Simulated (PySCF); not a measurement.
# From one method to the next for BAs (triplet), part 2 of 2

PySCF 2.14.0; each run moves one setting of the base script, with the edits that it forces.

## 5. B3pw91 (ROKS)

Edit 3 changes functional: none (Hartree–Fock) → b3pw91; SCF type: ROHF → ROKS; step after the SCF: eomip → analyze.

input.py

```python
from pyscf import gto, dft

mol = gto.M(
    atom='B 0 0 0; As 0 0 1.89',
    basis='crenbl',
    ecp={'B': 'crenbl', 'As': 'crenbl'},
    charge=0,
    spin=2,
    verbose=4,
)
mf = dft.ROKS(mol, xc='b3pw91')
mf.kernel()
mf.mulliken_pop()
mf.dip_moment()
print('orbital energies (hartree):', mf.mo_energy[..., max(0, mol.nelec[1]-3):mol.nelec[0]+3].round(4))
```

Started as:

```console
$ OMP_NUM_THREADS=1 python input.py
```

Log:

```text
PySCF version 2.14.0

[INPUT] verbose = 4
[INPUT] num. atoms = 2
[INPUT] num. electrons = 18
[INPUT] charge = 0
[INPUT] spin (= nelec alpha-beta = 2S) = 2
[INPUT] symmetry False subgroup None
[INPUT] Mole.unit = angstrom
[INPUT] Symbol           X                Y                Z      unit          X                Y                Z       unit  Magmom
[INPUT]  1 B      0.000000000000   0.000000000000   0.000000000000 AA    0.000000000000   0.000000000000   0.000000000000 Bohr   0.0
[INPUT]  2 As     0.000000000000   0.000000000000   1.890000000000 AA    0.000000000000   0.000000000000   3.571582375428 Bohr   0.0

nuclear repulsion = 12.5994574028571
number of shells = 18
number of NR pGTOs = 48
number of NR cGTOs = 48
basis = crenbl
ecp = {'B': 'crenbl', 'As': 'crenbl'}

******** <class 'pyscf.dft.roks.ROKS'> ********
method = ROKS
initial guess = minao
damping factor = 0
level_shift factor = 0
DIIS = <class 'pyscf.scf.diis.CDIIS'>
diis_start_cycle = 1
diis_space = 8
diis_damp = 0
SCF conv_tol = 1e-09
SCF conv_tol_grad = None
SCF max_cycles = 50
direct_scf = True
direct_scf_tol = 1e-13
num. doubly occ = 8  num. singly occ = 2
XC library pyscf.dft.libxc version 7.0.0
    S. Lehtola, C. Steigemann, M. J.T. Oliveira, and M. A.L. Marques.,  SoftwareX 7, 1–5 (2018)
XC functionals = b3pw91
    A. D. Becke.,  J. Chem. Phys. 98, 5648 (1993)
radial grids:
    Treutler-Ahlrichs [JCP 102, 346 (1995); DOI:10.1063/1.469408] (M4) radial grids

becke partition: Becke, JCP 88, 2547 (1988); DOI:10.1063/1.454033
pruning grids: <function nwchem_prune>
grids dens level: 3
symmetrized grids: False
atomic radii adjust function: <function treutler_atomic_radii_adjust>
small_rho_cutoff = 0
Set gradient conv threshold to 3.16228e-05
tot grids = 34472
init E= -111.981702784194
  HOMO = -0.239259715969862  LUMO = -0.100829810620694  gap/eV = 3.76687
cycle= 1 E= -116.852152347335  delta_E= -4.87  |g|= 0.449  |ddm|= 1.57
  HOMO = -0.218084598205301  LUMO = -0.0555616804313263  gap/eV = 4.42247
cycle= 2 E= -116.452618590857  delta_E=  0.4  |g|= 0.86  |ddm|= 1.16
  HOMO = -0.162347682862536  LUMO = -0.026354249401318  gap/eV = 3.70057
cycle= 3 E= -116.856082685389  delta_E= -0.403  |g|= 0.283  |ddm|= 1.11
  HOMO = -0.197564569207909  LUMO = -0.0492785827112975  gap/eV = 4.03507
cycle= 4 E= -116.905471338828  delta_E= -0.0494  |g|= 0.0273  |ddm|= 0.308
  HOMO = -0.19849026767345  LUMO = -0.0518309837158843  gap/eV = 3.99080
cycle= 5 E= -116.906154276203  delta_E= -0.000683  |g|= 0.01  |ddm|= 0.0829
  HOMO = -0.195150704699501  LUMO = -0.0506575603672481  gap/eV = 3.93186
cycle= 6 E= -116.906192591731  delta_E= -3.83e-05  |g|= 0.00499  |ddm|= 0.0127
  HOMO = -0.194321177767116  LUMO = -0.0503932301539394  gap/eV = 3.91648
cycle= 7 E= -116.906213085036  delta_E= -2.05e-05  |g|= 0.00034  |ddm|= 0.00885
  HOMO = -0.19434230862154  LUMO = -0.0504510971828666  gap/eV = 3.91548
cycle= 8 E= -116.906213423357  delta_E= -3.38e-07  |g|= 0.000188  |ddm|= 0.00131
  HOMO = -0.194303484490868  LUMO = -0.0504166989211623  gap/eV = 3.91536
cycle= 9 E= -116.906213452257  delta_E= -2.89e-08  |g|= 7.96e-05  |ddm|= 0.000316
  HOMO = -0.1943020706601  LUMO = -0.0504160374321457  gap/eV = 3.91534
cycle= 10 E= -116.906213457527  delta_E= -5.27e-09  |g|= 1.35e-05  |ddm|= 0.000153
  HOMO = -0.194300990511593  LUMO = -0.0504150156398166  gap/eV = 3.91534
cycle= 11 E= -116.906213457941  delta_E= -4.14e-10  |g|= 4.47e-06  |ddm|= 6.05e-05
  HOMO = -0.194300677364862  LUMO = -0.0504149139456315  gap/eV = 3.91533
Extra cycle  E= -116.906213458239  delta_E= -2.98e-10  |g|= 4.93e-06  |ddm|= 5.76e-05
converged SCF energy = -116.906213458239
 ** Mulliken pop  **
pop of  0 B 2s           -0.04975
pop of  0 B 3s            0.79924
pop of  0 B 4s            0.64113
pop of  0 B 5s            0.11763
pop of  0 B 2px           0.00289
pop of  0 B 2py           0.00600
pop of  0 B 2pz           0.00992
pop of  0 B 3px           0.04129
pop of  0 B 3py           0.08473
pop of  0 B 3pz           0.13983
pop of  0 B 4px           0.16240
pop of  0 B 4py           0.32168
pop of  0 B 4pz           0.45264
pop of  0 B 5px           0.10300
pop of  0 B 5py           0.22997
pop of  0 B 5pz           0.07044
pop of  1 As 4s          -0.28249
pop of  1 As 5s           1.33005
pop of  1 As 6s           0.88921
pop of  1 As 4px         -0.00910
pop of  1 As 4py         -0.01673
pop of  1 As 4pz         -0.01480
pop of  1 As 5px          0.35145
pop of  1 As 5py          0.65179
pop of  1 As 5pz          0.58932
pop of  1 As 6px          0.35430
pop of  1 As 6py          0.71726
pop of  1 As 6pz          0.31238
pop of  1 As 3dxy         0.03434
pop of  1 As 3dyz         0.03436
pop of  1 As 3dz^2        0.03424
pop of  1 As 3dxz         0.03429
pop of  1 As 3dx2-y2      0.03434
pop of  1 As 4dxy         0.39173
pop of  1 As 4dyz         0.39191
pop of  1 As 4dz^2        0.39040
pop of  1 As 4dxz         0.39118
pop of  1 As 4dx2-y2      0.39173
pop of  1 As 5dxy         0.97946
pop of  1 As 5dyz         0.97952
pop of  1 As 5dz^2        0.97703
pop of  1 As 5dxz         0.97833
pop of  1 As 5dx2-y2      0.97947
pop of  1 As 6dxy         0.59447
pop of  1 As 6dyz         0.59384
pop of  1 As 6dz^2        0.59359
pop of  1 As 6dxz         0.59561
pop of  1 As 6dx2-y2      0.59446
 ** Mulliken atomic charges  **
charge of    0B =     -0.13305
charge of    1As =      0.13305
Dipole moment(X, Y, Z, Debye): -0.00000, -0.00000,  0.16961
orbital energies (hartree): [-0.6368 -0.3761 -0.2417 -0.2229 -0.1943 -0.0504 -0.0496  0.0815]
```

Wall time 2.2 s (1 thread of Arm Neoverse V2, shared host).

This run: E(SCF) = -116.906213 Eh, 11 cycles, μ = 0.17 D (reversed against the base).

## 6. Frequency run (UHF)

Edit 4 changes step after the SCF: eomip → frequency; SCF type: ROHF → UHF.

input.py

```python
from pyscf import gto, scf
from pyscf.hessian import thermo

mol = gto.M(
    atom='B 0 0 0; As 0 0 1.89',
    basis='crenbl',
    ecp={'B': 'crenbl', 'As': 'crenbl'},
    charge=0,
    spin=2,
    verbose=4,
)
mf = scf.UHF(mol)
mf.kernel()
hess = mf.Hessian().kernel()
print('wavenumber (cm^-1) =', thermo.harmonic_analysis(mol, hess)['freq_wavenumber'].round(1))
mf.dip_moment()
print('orbital energies (hartree):', [e[max(0, n-3):n+3].round(4) for e, n in zip(mf.mo_energy, mol.nelec)])
```

Started as:

```console
$ OMP_NUM_THREADS=1 python input.py
```

Log:

```text
PySCF version 2.14.0

[INPUT] verbose = 4
[INPUT] num. atoms = 2
[INPUT] num. electrons = 18
[INPUT] charge = 0
[INPUT] spin (= nelec alpha-beta = 2S) = 2
[INPUT] symmetry False subgroup None
[INPUT] Mole.unit = angstrom
[INPUT] Symbol           X                Y                Z      unit          X                Y                Z       unit  Magmom
[INPUT]  1 B      0.000000000000   0.000000000000   0.000000000000 AA    0.000000000000   0.000000000000   0.000000000000 Bohr   0.0
[INPUT]  2 As     0.000000000000   0.000000000000   1.890000000000 AA    0.000000000000   0.000000000000   3.571582375428 Bohr   0.0

nuclear repulsion = 12.5994574028571
number of shells = 18
number of NR pGTOs = 48
number of NR cGTOs = 48
basis = crenbl
ecp = {'B': 'crenbl', 'As': 'crenbl'}

******** <class 'pyscf.scf.uhf.UHF'> ********
method = UHF
initial guess = minao
damping factor = 0
level_shift factor = 0
DIIS = <class 'pyscf.scf.diis.CDIIS'>
diis_start_cycle = 1
diis_space = 8
diis_damp = 0
SCF conv_tol = 1e-09
SCF conv_tol_grad = None
SCF max_cycles = 50
direct_scf = True
direct_scf_tol = 1e-13
number electrons alpha = 10  beta = 8
Set gradient conv threshold to 3.16228e-05
init E= -109.081477198128
[... the frontier-level lines of each cycle are left out ...]

cycle= 1 E= -114.148022859313  delta_E= -5.07  |g|= 0.302  |ddm|= 1.74
cycle= 2 E= -114.182387443509  delta_E= -0.0344  |g|= 0.151  |ddm|= 0.553
cycle= 3 E= -114.201258277425  delta_E= -0.0189  |g|= 0.0518  |ddm|= 0.218
cycle= 4 E= -114.204898678228  delta_E= -0.00364  |g|= 0.0226  |ddm|= 0.0975
cycle= 5 E= -114.206856185174  delta_E= -0.00196  |g|= 0.0132  |ddm|= 0.0834
cycle= 6 E= -114.207580895313  delta_E= -0.000725  |g|= 0.00872  |ddm|= 0.0474
cycle= 7 E= -114.208158660654  delta_E= -0.000578  |g|= 0.00664  |ddm|= 0.0503
cycle= 8 E= -114.208481392089  delta_E= -0.000323  |g|= 0.0064  |ddm|= 0.0267
cycle= 9 E= -114.208967358911  delta_E= -0.000486  |g|= 0.00618  |ddm|= 0.0379
cycle= 10 E= -114.210558017142  delta_E= -0.00159  |g|= 0.00611  |ddm|= 0.149
cycle= 11 E= -114.210651901145  delta_E= -9.39e-05  |g|= 0.00411  |ddm|= 0.0117
cycle= 12 E= -114.210757847406  delta_E= -0.000106  |g|= 0.0043  |ddm|= 0.018
cycle= 13 E= -114.211136066523  delta_E= -0.000378  |g|= 0.00266  |ddm|= 0.123
cycle= 14 E= -114.211012982564  delta_E= 0.000123  |g|= 0.00316  |ddm|= 0.0853
cycle= 15 E= -114.211179448511  delta_E= -0.000166  |g|= 0.000974  |ddm|= 0.0459
cycle= 16 E= -114.211190730537  delta_E= -1.13e-05  |g|= 0.000288  |ddm|= 0.0205
cycle= 17 E= -114.211192108272  delta_E= -1.38e-06  |g|= 5.8e-05  |ddm|= 0.00524
cycle= 18 E= -114.211192111049  delta_E= -2.78e-09  |g|= 2.51e-05  |ddm|= 0.00043
cycle= 19 E= -114.211192118372  delta_E= -7.32e-09  |g|= 7.38e-06  |ddm|= 0.000496
cycle= 20 E= -114.211192119063  delta_E= -6.91e-10  |g|= 1.75e-06  |ddm|= 0.000113
Extra cycle  E= -114.211192119066  delta_E= -3e-12  |g|= 8.49e-07  |ddm|= 2.46e-06
converged SCF energy = -114.211192119066  <S^2> = 2.2803492  2S+1 = 3.1814143
wavenumber (cm^-1) = [718.6]
Dipole moment(X, Y, Z, Debye):  0.00000,  0.00000, -0.44841
orbital energies (hartree): [array([-0.3938, -0.3602, -0.3334,  0.0334,  0.0435,  0.1456]), array([-0.7776, -0.4423, -0.3256, -0.0215,  0.0275,  0.1172])]
```

Wall time 2.7 s (1 thread of Arm Neoverse V2, shared host).

Result: E(SCF) = -114.211192 Eh (-0.1537 eV from the base), ⟨S²⟩ = 2.280, μ = 0.45 D, wavenumbers 719 cm⁻¹.

The bond length is a typed value, not an optimised one, so the wavenumber is not that of the minimum.

## 7. SCF alone

Edit 5 changes step after the SCF: eomip → none.

input.py

```python
from pyscf import gto, scf

mol = gto.M(
    atom='B 0 0 0; As 0 0 1.89',
    basis='crenbl',
    ecp={'B': 'crenbl', 'As': 'crenbl'},
    charge=0,
    spin=2,
    verbose=4,
)
mf = scf.ROHF(mol)
mf.kernel()
mf.dip_moment()
print('orbital energies (hartree):', mf.mo_energy[..., max(0, mol.nelec[1]-3):mol.nelec[0]+3].round(4))
```

Started as:

```console
$ OMP_NUM_THREADS=1 python input.py
```

Log (excerpt; [...] marks lines left out):

```text
[lines on the frontier levels of each cycle are left out]
PySCF version 2.14.0

[INPUT] verbose = 4
[INPUT] num. atoms = 2
[INPUT] num. electrons = 18
[INPUT] charge = 0
[INPUT] spin (= nelec alpha-beta = 2S) = 2
[INPUT] symmetry False subgroup None
[INPUT] Mole.unit = angstrom
[INPUT] Symbol           X                Y                Z      unit          X                Y                Z       unit  Magmom
[INPUT]  1 B      0.000000000000   0.000000000000   0.000000000000 AA    0.000000000000   0.000000000000   0.000000000000 Bohr   0.0
[INPUT]  2 As     0.000000000000   0.000000000000   1.890000000000 AA    0.000000000000   0.000000000000   3.571582375428 Bohr   0.0

nuclear repulsion = 12.5994574028571
number of shells = 18
number of NR pGTOs = 48
number of NR cGTOs = 48
basis = crenbl
ecp = {'B': 'crenbl', 'As': 'crenbl'}

******** <class 'pyscf.scf.rohf.ROHF'> ********
method = ROHF
initial guess = minao
damping factor = 0
level_shift factor = 0
DIIS = <class 'pyscf.scf.diis.CDIIS'>
diis_start_cycle = 1
diis_space = 8
diis_damp = 0
SCF conv_tol = 1e-09
SCF conv_tol_grad = None
SCF max_cycles = 50
direct_scf = True
direct_scf_tol = 1e-13
num. doubly occ = 8  num. singly occ = 2
Set gradient conv threshold to 3.16228e-05
init E= -109.081477198128
cycle= 1 E= -114.148022859313  delta_E= -5.07  |g|= 0.392  |ddm|= 1.74
cycle= 2 E= -114.157601275488  delta_E= -0.00958  |g|= 0.263  |ddm|= 0.65
cycle= 3 E= -114.195668150188  delta_E= -0.0381  |g|= 0.0965  |ddm|= 0.345
cycle= 4 E= -114.202764031596  delta_E= -0.0071  |g|= 0.0269  |ddm|= 0.156
cycle= 5 E= -114.204953469599  delta_E= -0.00219  |g|= 0.0145  |ddm|= 0.0939
cycle= 6 E= -114.205468303953  delta_E= -0.000515  |g|= 0.00588  |ddm|= 0.0515
cycle= 7 E= -114.205521948773  delta_E= -5.36e-05  |g|= 0.00273  |ddm|= 0.0173
cycle= 8 E= -114.205540752645  delta_E= -1.88e-05  |g|= 0.000996  |ddm|= 0.00941
cycle= 9 E= -114.205542964947  delta_E= -2.21e-06  |g|= 0.000335  |ddm|= 0.00455
cycle= 10 E= -114.205543190763  delta_E= -2.26e-07  |g|= 0.000159  |ddm|= 0.000797
cycle= 11 E= -114.205543321815  delta_E= -1.31e-07  |g|= 9.85e-05  |ddm|= 0.00067
cycle= 12 E= -114.205543381744  delta_E= -5.99e-08  |g|= 1.16e-05  |ddm|= 0.000782
cycle= 13 E= -114.205543382257  delta_E= -5.13e-10  |g|= 2.11e-06  |ddm|= 7.31e-05
Extra cycle  E= -114.205543382262  delta_E= -4.38e-12  |g|= 8.1e-07  |ddm|= 5.35e-06
converged SCF energy = -114.205543382262
Dipole moment(X, Y, Z, Debye): -0.00000, -0.00000, -0.94548
orbital energies (hartree): [-0.8129 -0.48   -0.3147 -0.1929 -0.1869  0.068   0.0789  0.1556]
```

It took 0.64 s on 1 thread of Arm Neoverse V2, shared host.

Outcome: E(SCF) = -114.205543 Eh (no change), 13 cycles, μ = 0.95 D.

## 8. Side by side

What follows sums up all 2 parts.

| run | E(SCF) (hartree) | from base (eV) | cycles | gap, α spin (eV) | SCF dipole (D) | after the SCF |
| --- | --- | --- | --- | --- | --- | --- |
| base | -114.205543 | 0 | 13 | n/a | 0.95 | CCSD correlation -9.962 eV, first root 8.46 eV |
| TDA (UHF) | -114.211192 | -0.1537 | 20 | 9.98 | 0.45 | lowest root found 0.28 eV |
| population analysis | -114.205543 | 0.0000 | 13 | n/a | 0.95 | n/a |
| b3pw91 (ROKS) | -116.906213 | not comparable | 11 | n/a | 0.17 | n/a |
| frequency run (UHF) | -114.211192 | -0.1537 | 20 | 9.98 | 0.45 | highest mode 719 cm⁻¹ |
| SCF alone | -114.205543 | 0.0000 | 13 | n/a | 0.95 | n/a |

Wall time on 1 thread of Arm Neoverse V2, shared host, start-up included: base 11 s; TDA (UHF) 2.1 s; population analysis 0.67 s; b3pw91 (ROKS) 2.2 s; frequency run (UHF) 2.7 s; SCF alone 0.64 s.

In words: Total energies of different functionals can't be compared with each other; differences within one functional can.
